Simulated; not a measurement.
# CuN+ (doublet): PBE, BLYP, r2SCAN, B97M-V, PBE0, B3LYP, wB97M-V, B2PLYP over vertical gaps between states, def2-QZVPP

Aim: run CuN+ (doublet) with these functionals over vertical gaps between states, and hold them against the top wave-function level at the same points.

Method: def2-QZVPP, all electrons in the functionals, frozen cores in the correlation of double hybrids and RPA; program: unnamed code, Gaussian basis.

Plan: PBE, BLYP, r2SCAN, B97M-V, PBE0, B3LYP, wB97M-V, B2PLYP, at charge 1, doublet; charge 1, quartet.

**1. The system**

The geometry is a PBE0/def2-TZVP stationary point (not a proven minimum).

2 atoms, charge 1, spin multiplicity 2.

Atoms are counted from 1 here; the program's logs count them from 0.

Bond lengths: Cu1–N2 1.829 Å.

No dispersion term is added; B97M-V, wB97M-V hold VV10 nonlocal correlation. B3LYP takes the VWN-RPA correlation.

The geometry shown and the zero of energy belong to the point charge 1, doublet. The yardstick, UCCSD(T), and other wave-function levels (R restricted, U unrestricted, valence and pair active spaces) come from earlier runs.

**2. PBE, charge 1, doublet**

Input file in.yaml:

```yaml
crystal:
  periodic: [false, false, false]
  atoms:
    - {symbol: Cu, position_ang: [0.000000, 0.000000, 0.000000]}
    - {symbol: N, position_ang: [0.000000, 0.000000, 1.828800]}
basis:
  gaussian: {orbitals: "def2-QZVPP.json"}
total_charge: 1
magnetization: {spin_polarized: true, initial_magnetization: 1}
hamiltonian: {xc: {name: PBE}}
output: {orbitals: {seedname: orbitals}}
```

On the command line:

```bash
> dft run in.yaml --threads 2 --pin off --events-out ev --progress --plain --max-ram 23808MiB --backend cuda --devices 0, --max-vram 18GiB
```

The log of the run:

```text
Functional definition: PBE
  name "PBE"
  cite "Perdew, Burke & Ernzerhof, Phys. Rev. Lett. 77, 3865 (1996) doi:10.1103/PhysRevLett.77.3865"
  parent pbe
  parameter kappa = 0.804
  parameter beta = 0.06672455060314922
  exchange = pbe_x(kappa = kappa, mu = beta*pi^2/3)
  correlation = pbe_c(beta = beta)
727 factors; their error is unknown
mean field evaluation 1: about -46083.1614 eV, gradient 1.3e2 eV
mean field evaluation 2: about -45193.2375 eV, gradient 4.1e2 eV
mean field evaluation 4: about -46014.7834 eV, gradient 1.5e2 eV
mean field evaluation 8: about -46110.7291 eV, gradient 3.0e-1 eV
mean field evaluation 16: about -46111.1651 eV, gradient 3.4e-4 eV
mean field evaluation 32: about -46100.8717 eV, gradient 2.6e1 eV
mean field evaluation 64: about -46111.1512 eV, gradient 8.3e-1 eV
mean field evaluation 96: about -46110.6511 eV, gradient 1.8e0 eV
mean field evaluation 128: about -46111.1134 eV, gradient 6.5e-1 eV
mean field evaluation 160: about -46110.7291 eV, gradient 3.0e-1 eV
mean field evaluation 192: about -46111.1465 eV, gradient 2.9e-3 eV
mean field evaluation 224: about -46110.7227 eV, gradient 5.7e-7 eV
mean field evaluation 256: about -46108.3655 eV, gradient 2.1e1 eV
mean field -46111.16514069 eV, -1694.5540636500 hartree, gradient 9.0e-6 eV, S^2 1.664223; 20 other end points of the search recorded, 0 dependent functions left out
reference -46111.16517976 eV, -1694.5540650858 hartree; 18, 17 occupied and 139, 140 virtual orbitals, 727 factors
Total energy: -46111.16517976 eV, -1694.5540650858 hartree
```

It took 17 s on 1 × H100 (card shared with other runs) with 2 threads of AMD EPYC 7R13, shared host; peak host memory 0.83 GiB.

From the report: ⟨S²⟩ of the determinant 1.664 (pure doublet: 0.75). The determinant is far from a pure spin state, so its energy mixes those of several spin states (harmless only where they are near-degenerate, as at dissociation).

**3. PBE, charge 1, quartet**

Edit in.yaml of step 2 so:

```diff
@@ -8,3 +8,3 @@
 total_charge: 1
-magnetization: {spin_polarized: true, initial_magnetization: 1}
+magnetization: {spin_polarized: true, initial_magnetization: 3}
 hamiltonian: {xc: {name: PBE}}
```

Same command.

The log of the run:

```text
Functional definition: PBE
  name "PBE"
  cite "Perdew, Burke & Ernzerhof, Phys. Rev. Lett. 77, 3865 (1996) doi:10.1103/PhysRevLett.77.3865"
  parent pbe
  parameter kappa = 0.804
  parameter beta = 0.06672455060314922
  exchange = pbe_x(kappa = kappa, mu = beta*pi^2/3)
  correlation = pbe_c(beta = beta)
727 factors; their error is unknown
mean field evaluation 1: about -46086.5638 eV, gradient 1.3e2 eV
mean field evaluation 2: about -45207.1451 eV, gradient 4.1e2 eV
mean field evaluation 4: about -46099.5832 eV, gradient 5.4e1 eV
mean field evaluation 8: about -46111.7844 eV, gradient 4.5e-1 eV
mean field evaluation 16: about -46111.7792 eV, gradient 4.5e-5 eV
mean field -46111.77921555 eV, -1694.5766304851 hartree, gradient 4.5e-5 eV, S^2 3.760079; 0 other end points of the search recorded, 0 dependent functions left out
reference -46111.77925502 eV, -1694.5766319355 hartree; 19, 16 occupied and 138, 141 virtual orbitals, 727 factors
Total energy: -46111.77925502 eV, -1694.5766319355 hartree
```

Run time: 2.4 s. Hardware: 1 × H100 (card shared with other runs) with 2 threads of AMD EPYC 7R13, shared host; peak host memory 0.79 GiB.

From the report: ⟨S²⟩ of the determinant 3.760 (pure quartet: 3.75).

From charge 1, doublet: -59.2 kJ/mol.

**4. BLYP, charge 1, doublet**

Edit in.yaml of step 3 so:

```diff
@@ -8,4 +8,3 @@
 total_charge: 1
-magnetization: {spin_polarized: true, initial_magnetization: 3}
-hamiltonian: {xc: {name: PBE}}
-output: {orbitals: {seedname: orbitals}}
+magnetization: {spin_polarized: true, initial_magnetization: 1}
+hamiltonian: {xc: {name: BLYP}}
```

Same command.

The log of the run:

```text
Functional definition: BLYP
  name "BLYP"
  cite "Becke, Phys. Rev. A 38, 3098 (1988) doi:10.1103/PhysRevA.38.3098"
  cite "Lee, Yang & Parr, Phys. Rev. B 37, 785 (1988) doi:10.1103/PhysRevB.37.785"
  parameter beta = 0.0042
  parameter a = 0.04918
  parameter b = 0.132
  parameter c = 0.2533
  parameter d = 0.349
  exchange = b88_x(beta = beta)
  correlation = lyp_c(a = a, b = b, c = c, d = d)
727 factors; their error is unknown
mean field evaluation 1: about -46094.1820 eV, gradient 1.3e2 eV
mean field evaluation 2: about -45210.1557 eV, gradient 4.1e2 eV
mean field evaluation 4: about -46021.2158 eV, gradient 1.6e2 eV
mean field evaluation 8: about -46121.7743 eV, gradient 1.9e-1 eV
mean field evaluation 16: about -46122.1410 eV, gradient 2.6e-5 eV
mean field evaluation 32: about -46009.0381 eV, gradient 1.1e2 eV
mean field evaluation 64: about -46122.1036 eV, gradient 2.4e-5 eV
mean field evaluation 96: about -46056.8963 eV, gradient 1.5e2 eV
mean field evaluation 128: about -46121.9617 eV, gradient 9.3e-1 eV
mean field evaluation 160: about -46122.1036 eV, gradient 3.0e-6 eV
mean field evaluation 192: about -46121.9424 eV, gradient 9.0e-5 eV
mean field evaluation 224: about -46122.1036 eV, gradient 1.6e-6 eV
mean field evaluation 256: about -46121.3150 eV, gradient 2.9e0 eV
mean field -46122.14102083 eV, -1694.9574198053 hartree, gradient 4.1e-6 eV, S^2 1.619595; 20 other end points of the search recorded, 0 dependent functions left out
reference -46122.14127810 eV, -1694.9574292600 hartree; 18, 17 occupied and 139, 140 virtual orbitals, 727 factors
Total energy: -46122.14127810 eV, -1694.9574292600 hartree
```

Wall time 13 s (1 × H100 (card shared with other runs) with 2 threads of AMD EPYC 7R13, shared host); peak host memory 0.83 GiB.

From the report: ⟨S²⟩ of the determinant 1.620 (pure doublet: 0.75). The determinant is far from a pure spin state, so its energy mixes those of several spin states (harmless only where they are near-degenerate, as at dissociation).

**5. BLYP, charge 1, quartet**

Edit in.yaml of step 4 so:

```diff
@@ -8,3 +8,3 @@
 total_charge: 1
-magnetization: {spin_polarized: true, initial_magnetization: 1}
+magnetization: {spin_polarized: true, initial_magnetization: 3}
 hamiltonian: {xc: {name: BLYP}}
```

Same command.

The log of the run:

```text
Functional definition: BLYP
  name "BLYP"
  cite "Becke, Phys. Rev. A 38, 3098 (1988) doi:10.1103/PhysRevA.38.3098"
  cite "Lee, Yang & Parr, Phys. Rev. B 37, 785 (1988) doi:10.1103/PhysRevB.37.785"
  parameter beta = 0.0042
  parameter a = 0.04918
  parameter b = 0.132
  parameter c = 0.2533
  parameter d = 0.349
  exchange = b88_x(beta = beta)
  correlation = lyp_c(a = a, b = b, c = c, d = d)
727 factors; their error is unknown
mean field evaluation 1: about -46097.3085 eV, gradient 1.3e2 eV
mean field evaluation 2: about -45223.7155 eV, gradient 4.1e2 eV
mean field evaluation 4: about -46109.4145 eV, gradient 5.6e1 eV
mean field evaluation 8: about -46122.6777 eV, gradient 5.3e-1 eV
mean field evaluation 16: about -46122.6728 eV, gradient 8.4e-5 eV
mean field -46122.67275441 eV, -1694.9769606543 hartree, gradient 5.6e-5 eV, S^2 3.760190; 0 other end points of the search recorded, 0 dependent functions left out
reference -46122.67300988 eV, -1694.9769700424 hartree; 19, 16 occupied and 138, 141 virtual orbitals, 727 factors
Total energy: -46122.67300988 eV, -1694.9769700424 hartree
```

It took 2.5 s on 1 × H100 (card shared with other runs) with 2 threads of AMD EPYC 7R13, shared host; peak host memory 0.79 GiB.

From the report: ⟨S²⟩ of the determinant 3.760 (pure quartet: 3.75).

From charge 1, doublet: -51.3 kJ/mol.

**6. r2SCAN, charge 1, doublet**

Edit in.yaml of step 5 so:

```diff
@@ -8,3 +8,3 @@
 total_charge: 1
-magnetization: {spin_polarized: true, initial_magnetization: 3}
-hamiltonian: {xc: {name: BLYP}}
+magnetization: {spin_polarized: true, initial_magnetization: 1}
+hamiltonian: {xc: {name: r2SCAN}}
```

The command is unchanged.

The log of the run:

```text
Functional definition: r2SCAN
  name "r2SCAN"
  cite "Furness, Kaplan, Ning, Perdew & Sun, J. Phys. Chem. Lett. 11, 8208 (2020) doi:10.1021/acs.jpclett.0c02405"
  cite "Furness, Kaplan, Ning, Perdew & Sun, J. Phys. Chem. Lett. 11, 9248 (2020) doi:10.1021/acs.jpclett.0c03077"
  parent r2scan
  parameter k0 = 0.174
  parameter k1 = 0.065
  parameter a1 = 4.9479
  exchange = r2scan_x(k0 = k0, k1 = k1, a1 = a1)
  correlation = r2scan_c
727 factors; their error is unknown
mean field evaluation 1: about -46091.1530 eV, gradient 1.3e2 eV
mean field evaluation 2: about -45199.2035 eV, gradient 4.0e2 eV
mean field evaluation 4: about -46065.8504 eV, gradient 1.2e2 eV
mean field evaluation 8: about -46117.1297 eV, gradient 9.1e0 eV
mean field evaluation 16: about -46118.3901 eV, gradient 6.7e-2 eV
mean field evaluation 32: about -46077.2428 eV, gradient 8.9e1 eV
mean field evaluation 64: about -46118.3867 eV, gradient 1.9e-3 eV
mean field evaluation 96: about -46112.9934 eV, gradient 2.2e1 eV
mean field evaluation 128: about -46118.2119 eV, gradient 1.0e-3 eV
mean field evaluation 160: about -46118.3867 eV, gradient 7.0e-3 eV
mean field evaluation 192: about -46117.6516 eV, gradient 4.4e-1 eV
mean field -46118.38669912 eV, -1694.8194510274 hartree, gradient 8.0e-6 eV, S^2 1.766562; 12 other end points of the search recorded, 0 dependent functions left out
reference -46118.38671287 eV, -1694.8194515326 hartree; 18, 17 occupied and 139, 140 virtual orbitals, 727 factors
Total energy: -46118.38671287 eV, -1694.8194515326 hartree
```

Run time: 11 s. Hardware: 1 × H100 (card shared with other runs) with 2 threads of AMD EPYC 7R13, shared host; peak host memory 0.84 GiB.

From the report: ⟨S²⟩ of the determinant 1.767 (pure doublet: 0.75). The determinant is far from a pure spin state, so its energy mixes those of several spin states (harmless only where they are near-degenerate, as at dissociation).

**7. r2SCAN, charge 1, quartet**

Edit in.yaml of step 6 so:

```diff
@@ -8,3 +8,3 @@
 total_charge: 1
-magnetization: {spin_polarized: true, initial_magnetization: 1}
+magnetization: {spin_polarized: true, initial_magnetization: 3}
 hamiltonian: {xc: {name: r2SCAN}}
```

Launched as before.

The log of the run:

```text
Functional definition: r2SCAN
  name "r2SCAN"
  cite "Furness, Kaplan, Ning, Perdew & Sun, J. Phys. Chem. Lett. 11, 8208 (2020) doi:10.1021/acs.jpclett.0c02405"
  cite "Furness, Kaplan, Ning, Perdew & Sun, J. Phys. Chem. Lett. 11, 9248 (2020) doi:10.1021/acs.jpclett.0c03077"
  parent r2scan
  parameter k0 = 0.174
  parameter k1 = 0.065
  parameter a1 = 4.9479
  exchange = r2scan_x(k0 = k0, k1 = k1, a1 = a1)
  correlation = r2scan_c
727 factors; their error is unknown
mean field evaluation 1: about -46095.0216 eV, gradient 1.2e2 eV
mean field evaluation 2: about -45213.7196 eV, gradient 4.0e2 eV
mean field evaluation 4: about -46112.0233 eV, gradient 4.1e1 eV
mean field evaluation 8: about -46119.1137 eV, gradient 5.2e-1 eV
mean field evaluation 16: about -46119.1075 eV, gradient 1.9e-4 eV
mean field -46119.10747402 eV, -1694.8459390165 hartree, gradient 4.8e-5 eV, S^2 3.768426; 0 other end points of the search recorded, 0 dependent functions left out
reference -46119.10748688 eV, -1694.8459394889 hartree; 19, 16 occupied and 138, 141 virtual orbitals, 727 factors
Total energy: -46119.10748688 eV, -1694.8459394889 hartree
```

It took 2.8 s on 1 × H100 (card shared with other runs) with 2 threads of AMD EPYC 7R13, shared host; peak host memory 0.81 GiB.

From the report: ⟨S²⟩ of the determinant 3.768 (pure quartet: 3.75).

From charge 1, doublet: -69.5 kJ/mol.

**8. B97M-V, charge 1, doublet**

Edit in.yaml of step 7 so:

```diff
@@ -8,3 +8,3 @@
 total_charge: 1
-magnetization: {spin_polarized: true, initial_magnetization: 3}
-hamiltonian: {xc: {name: r2SCAN}}
+magnetization: {spin_polarized: true, initial_magnetization: 1}
+hamiltonian: {xc: {name: B97M-V}}
```

Launched as before.

The log of the run:

```text
Functional definition: B97M-V
  name "B97M-V"
  cite "Mardirossian & Head-Gordon, J. Chem. Phys. 142, 074111 (2015) doi:10.1063/1.4907719"
  cite "Becke, J. Chem. Phys. 107, 8554 (1997) doi:10.1063/1.475007"
  cite "Vydrov & Van Voorhis, J. Chem. Phys. 133, 244103 (2010) doi:10.1063/1.3521275"
  # Of w^i u^j: cxij and so on, Table III.
  parameter cx00 = 1.000
  parameter cx01 = 1.308
  parameter cx02 = 1.901
  parameter cx10 = 0.416
  parameter cx11 = 3.070
  parameter css00 = 1.000
  parameter css02 = -1.855
  parameter css10 = -5.668
  parameter css32 = -20.497
  parameter css42 = -20.364
  parameter cos00 = 1.000
  parameter cos01 = 1.573
  parameter cos03 = -6.298
  parameter cos10 = 2.535
  parameter cos32 = -6.427
  parameter b = 6.0
  parameter c = 0.01
  gx(w, u) = cx00 + cx01*u + cx02*u^2 + (cx10 + cx11*u)*w
  gss(w, u) = css00 + css02*u^2 + css10*w + (css32*w^3 + css42*w^4)*u^2
  gos(w, u) = cos00 + cos01*u + cos03*u^3 + cos10*w + cos32*w^3*u^2
  exchange = spin_sum(e_x_unif_s*gx(b97_w, b97_u_x))
  correlation = spin_sum(e_c_pw_mod_same_spin*gss(b97_w, b97_u_same))
      + integral(e_c_pw_mod_opposite_spin*gos(b97_w_opposite, b97_u_opposite)) + vv10(b, c)
727 factors; their error is unknown
mean field evaluation 1: about -46082.6304 eV, gradient 1.3e2 eV
mean field evaluation 2: about -45190.5692 eV, gradient 3.9e2 eV
mean field evaluation 4: about -46070.2386 eV, gradient 9.9e1 eV
mean field evaluation 8: about -46109.2926 eV, gradient 1.4e0 eV
mean field evaluation 16: about -46109.6957 eV, gradient 1.4e-1 eV
mean field evaluation 32: about -46109.6969 eV, gradient 3.0e-3 eV
mean field evaluation 64: about -46089.6405 eV, gradient 3.1e1 eV
mean field evaluation 96: about -46109.6675 eV, gradient 3.4e0 eV
mean field evaluation 128: about -46109.6966 eV, gradient 4.2e-2 eV
mean field evaluation 160: about -46109.6401 eV, gradient 2.2e0 eV
mean field evaluation 192: about -46109.6969 eV, gradient 9.6e-6 eV
mean field evaluation 224: about -46109.4561 eV, gradient 1.4e-6 eV
mean field evaluation 256: about -46109.6968 eV, gradient 1.7e-2 eV
mean field -46109.69687130 eV, -1694.5001057451 hartree, gradient 8.2e-6 eV, S^2 1.759010; 12 other end points of the search recorded, 0 dependent functions left out
reference -46109.69693024 eV, -1694.5001079112 hartree; 18, 17 occupied and 139, 140 virtual orbitals, 727 factors
Total energy: -46109.69693024 eV, -1694.5001079112 hartree
```

Wall time 28 s (1 × H100 (card shared with other runs) with 2 threads of AMD EPYC 7R13, shared host); peak host memory 0.89 GiB.

From the report: ⟨S²⟩ of the determinant 1.759 (pure doublet: 0.75). The determinant is far from a pure spin state, so its energy mixes those of several spin states (harmless only where they are near-degenerate, as at dissociation).

**9. B97M-V, charge 1, quartet**

Edit in.yaml of step 8 so:

```diff
@@ -8,3 +8,3 @@
 total_charge: 1
-magnetization: {spin_polarized: true, initial_magnetization: 1}
+magnetization: {spin_polarized: true, initial_magnetization: 3}
 hamiltonian: {xc: {name: B97M-V}}
```

The command is unchanged.

The log of the run:

```text
Functional definition: B97M-V
  name "B97M-V"
  cite "Mardirossian & Head-Gordon, J. Chem. Phys. 142, 074111 (2015) doi:10.1063/1.4907719"
  cite "Becke, J. Chem. Phys. 107, 8554 (1997) doi:10.1063/1.475007"
  cite "Vydrov & Van Voorhis, J. Chem. Phys. 133, 244103 (2010) doi:10.1063/1.3521275"
  # Of w^i u^j: cxij and so on, Table III.
  parameter cx00 = 1.000
  parameter cx01 = 1.308
  parameter cx02 = 1.901
  parameter cx10 = 0.416
  parameter cx11 = 3.070
  parameter css00 = 1.000
  parameter css02 = -1.855
  parameter css10 = -5.668
  parameter css32 = -20.497
  parameter css42 = -20.364
  parameter cos00 = 1.000
  parameter cos01 = 1.573
  parameter cos03 = -6.298
  parameter cos10 = 2.535
  parameter cos32 = -6.427
  parameter b = 6.0
  parameter c = 0.01
  gx(w, u) = cx00 + cx01*u + cx02*u^2 + (cx10 + cx11*u)*w
  gss(w, u) = css00 + css02*u^2 + css10*w + (css32*w^3 + css42*w^4)*u^2
  gos(w, u) = cos00 + cos01*u + cos03*u^3 + cos10*w + cos32*w^3*u^2
  exchange = spin_sum(e_x_unif_s*gx(b97_w, b97_u_x))
  correlation = spin_sum(e_c_pw_mod_same_spin*gss(b97_w, b97_u_same))
      + integral(e_c_pw_mod_opposite_spin*gos(b97_w_opposite, b97_u_opposite)) + vv10(b, c)
727 factors; their error is unknown
mean field evaluation 1: about -46086.2233 eV, gradient 1.2e2 eV
mean field evaluation 2: about -45208.0529 eV, gradient 3.9e2 eV
mean field evaluation 4: about -46104.2903 eV, gradient 4.0e1 eV
mean field evaluation 8: about -46110.5541 eV, gradient 3.5e-1 eV
mean field evaluation 16: about -46110.5493 eV, gradient 1.1e-4 eV
mean field -46110.54933790 eV, -1694.5314333150 hartree, gradient 2.0e-5 eV, S^2 3.770768; 0 other end points of the search recorded, 0 dependent functions left out
reference -46110.54939102 eV, -1694.5314352669 hartree; 19, 16 occupied and 138, 141 virtual orbitals, 727 factors
Total energy: -46110.54939102 eV, -1694.5314352669 hartree
```

Run time: 3.4 s. Hardware: 1 × H100 (card shared with other runs) with 2 threads of AMD EPYC 7R13, shared host; peak host memory 0.87 GiB.

From the report: ⟨S²⟩ of the determinant 3.771 (pure quartet: 3.75).

From charge 1, doublet: -82.2 kJ/mol.

**10. PBE0, charge 1, doublet**

Edit in.yaml of step 9 so:

```diff
@@ -8,3 +8,4 @@
 total_charge: 1
-magnetization: {spin_polarized: true, initial_magnetization: 3}
-hamiltonian: {xc: {name: B97M-V}}
+magnetization: {spin_polarized: true, initial_magnetization: 1}
+hamiltonian: {xc: {name: PBE0}}
+output: {orbitals: {seedname: orbitals}}
```

Launched as before.

The log of the run:

```text
Functional definition: PBE0
  name "PBE0"
  cite "Adamo & Barone, J. Chem. Phys. 110, 6158 (1999) doi:10.1063/1.478522"
  cite "Perdew, Burke & Ernzerhof, Phys. Rev. Lett. 77, 3865 (1996) doi:10.1103/PhysRevLett.77.3865"
  parent pbe
  parameter a = 0.25
  parameter kappa = 0.804
  parameter beta = 0.06672455060314922
  exchange = (1 - a)*pbe_x(kappa = kappa, mu = beta*pi^2/3) + a*exact_x
  correlation = pbe_c(beta = beta)
821 factors; their error is unknown
mean field evaluation 1: about -46086.3893 eV, gradient 1.2e2 eV
mean field evaluation 2: about -45192.9741 eV, gradient 4.0e2 eV
mean field evaluation 4: about -46100.9856 eV, gradient 4.7e1 eV
mean field evaluation 8: about -46110.0944 eV, gradient 5.4e-1 eV
mean field evaluation 16: about -46110.3085 eV, gradient 1.9e-1 eV
mean field evaluation 32: about -46111.0351 eV, gradient 6.4e-4 eV
mean field evaluation 64: about -46108.8785 eV, gradient 1.0e-1 eV
mean field evaluation 96: about -46109.8750 eV, gradient 8.3e0 eV
mean field evaluation 128: about -46110.3080 eV, gradient 3.8e-1 eV
mean field evaluation 160: about -46110.6893 eV, gradient 1.5e-2 eV
mean field evaluation 192: about -46111.0351 eV, gradient 1.1e-2 eV
mean field -46111.03513575 eV, -1694.5492860566 hartree, gradient 5.6e-6 eV, S^2 1.765226; 11 other end points of the search recorded, 0 dependent functions left out
reference -46111.03516145 eV, -1694.5492870011 hartree; 18, 17 occupied and 139, 140 virtual orbitals, 821 factors
Total energy: -46111.03516145 eV, -1694.5492870011 hartree
```

Wall time 12 s (1 × H100 (card shared with other runs) with 2 threads of AMD EPYC 7R13, shared host); peak host memory 0.83 GiB.

From the report: ⟨S²⟩ of the determinant 1.765 (pure doublet: 0.75). The determinant is far from a pure spin state, so its energy mixes those of several spin states (harmless only where they are near-degenerate, as at dissociation).

**11. PBE0, charge 1, quartet**

Edit in.yaml of step 10 so:

```diff
@@ -8,3 +8,3 @@
 total_charge: 1
-magnetization: {spin_polarized: true, initial_magnetization: 1}
+magnetization: {spin_polarized: true, initial_magnetization: 3}
 hamiltonian: {xc: {name: PBE0}}
```

Launched as before.

The log of the run:

```text
Functional definition: PBE0
  name "PBE0"
  cite "Adamo & Barone, J. Chem. Phys. 110, 6158 (1999) doi:10.1063/1.478522"
  cite "Perdew, Burke & Ernzerhof, Phys. Rev. Lett. 77, 3865 (1996) doi:10.1103/PhysRevLett.77.3865"
  parent pbe
  parameter a = 0.25
  parameter kappa = 0.804
  parameter beta = 0.06672455060314922
  exchange = (1 - a)*pbe_x(kappa = kappa, mu = beta*pi^2/3) + a*exact_x
  correlation = pbe_c(beta = beta)
821 factors; their error is unknown
mean field evaluation 1: about -46090.0744 eV, gradient 1.2e2 eV
mean field evaluation 2: about -45228.7133 eV, gradient 4.0e2 eV
mean field evaluation 4: about -46080.4220 eV, gradient 1.0e2 eV
mean field evaluation 8: about -46111.6463 eV, gradient 9.3e-1 eV
mean field evaluation 16: about -46111.8367 eV, gradient 8.9e-4 eV
mean field -46111.83669633 eV, -1694.5787428648 hartree, gradient 7.4e-6 eV, S^2 3.765444; 0 other end points of the search recorded, 0 dependent functions left out
reference -46111.83672170 eV, -1694.5787437969 hartree; 19, 16 occupied and 138, 141 virtual orbitals, 821 factors
Total energy: -46111.83672170 eV, -1694.5787437969 hartree
```

It took 3.3 s on 1 × H100 (card shared with other runs) with 2 threads of AMD EPYC 7R13, shared host; peak host memory 0.82 GiB.

From the report: ⟨S²⟩ of the determinant 3.765 (pure quartet: 3.75).

From charge 1, doublet: -77.3 kJ/mol.

[end of part 1 of 2]
